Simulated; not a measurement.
# K2TlBiF6: bonding charge in real space, part 3 of 3

Aim: see in K2TlBiF6 how the density differs from that of free atoms, which states sit where, where a hole goes, how charge passes between sublattices and how expansion changes the bonding charge. The geometry is as listed and is not relaxed.

DFT r2SCAN, scalar-relativistic, plane waves, PAW.

**9. Summary of results**

The summary covers parts 1 to 3.

| quantity | value |
| --- | --- |
| gap on the mesh | 3.35 eV |
| pressure | -1.5 GPa |
| Bader charges | K +0.94, Tl +0.88, Bi +2.19, F -0.82 e |
| the top of the valence band | F 2p (50 %), Tl 6s (30 %) and Bi 6s (15 %) |
| the bottom of the conduction band | Bi 6p (35 %), Tl 6p (35 %) and K 4s (20 %) |
| at 106 % volume | -3.3 GPa, gap 3.54 eV, Bader K +0.95, Tl +0.88, Bi +2.17, F -0.82 e |

**Reading.** In space (atomic cells sized by Bader volumes, not orbital character) the change of density that the hole brings, screening included, divides as F about 60 %, Tl about 25 %, Bi about 10 % and K little; this need not match the band edge's orbital character. Bi–F goes from 2.27 to 2.31 Å with the volume, and the deformation density at its midpoint stays at −0.03 e/Å³. Spin-orbit coupling is left out, which matters for the bands of Bi, Tl.

These are semilocal Kohn-Sham gaps, which aren't the measured quantity. Such gaps usually fall short of the measured ones; spin-orbit coupling, left out here, narrows gaps with Bi, Tl, so the two errors partly cancel.

Run times: 6 timed runs behind this (inputs of 2 to 10 atoms) took 14 s to 4 min of wall time each (median 72 s), on 2 threads of Arm Neoverse N1. Launch command: `dft run input.yaml --threads 2 --pin off --max-ram 4096MiB --backend cpu --events-out ev --progress --plain --runs-dir out`. The hosts were shared with other jobs. The program was a development build.
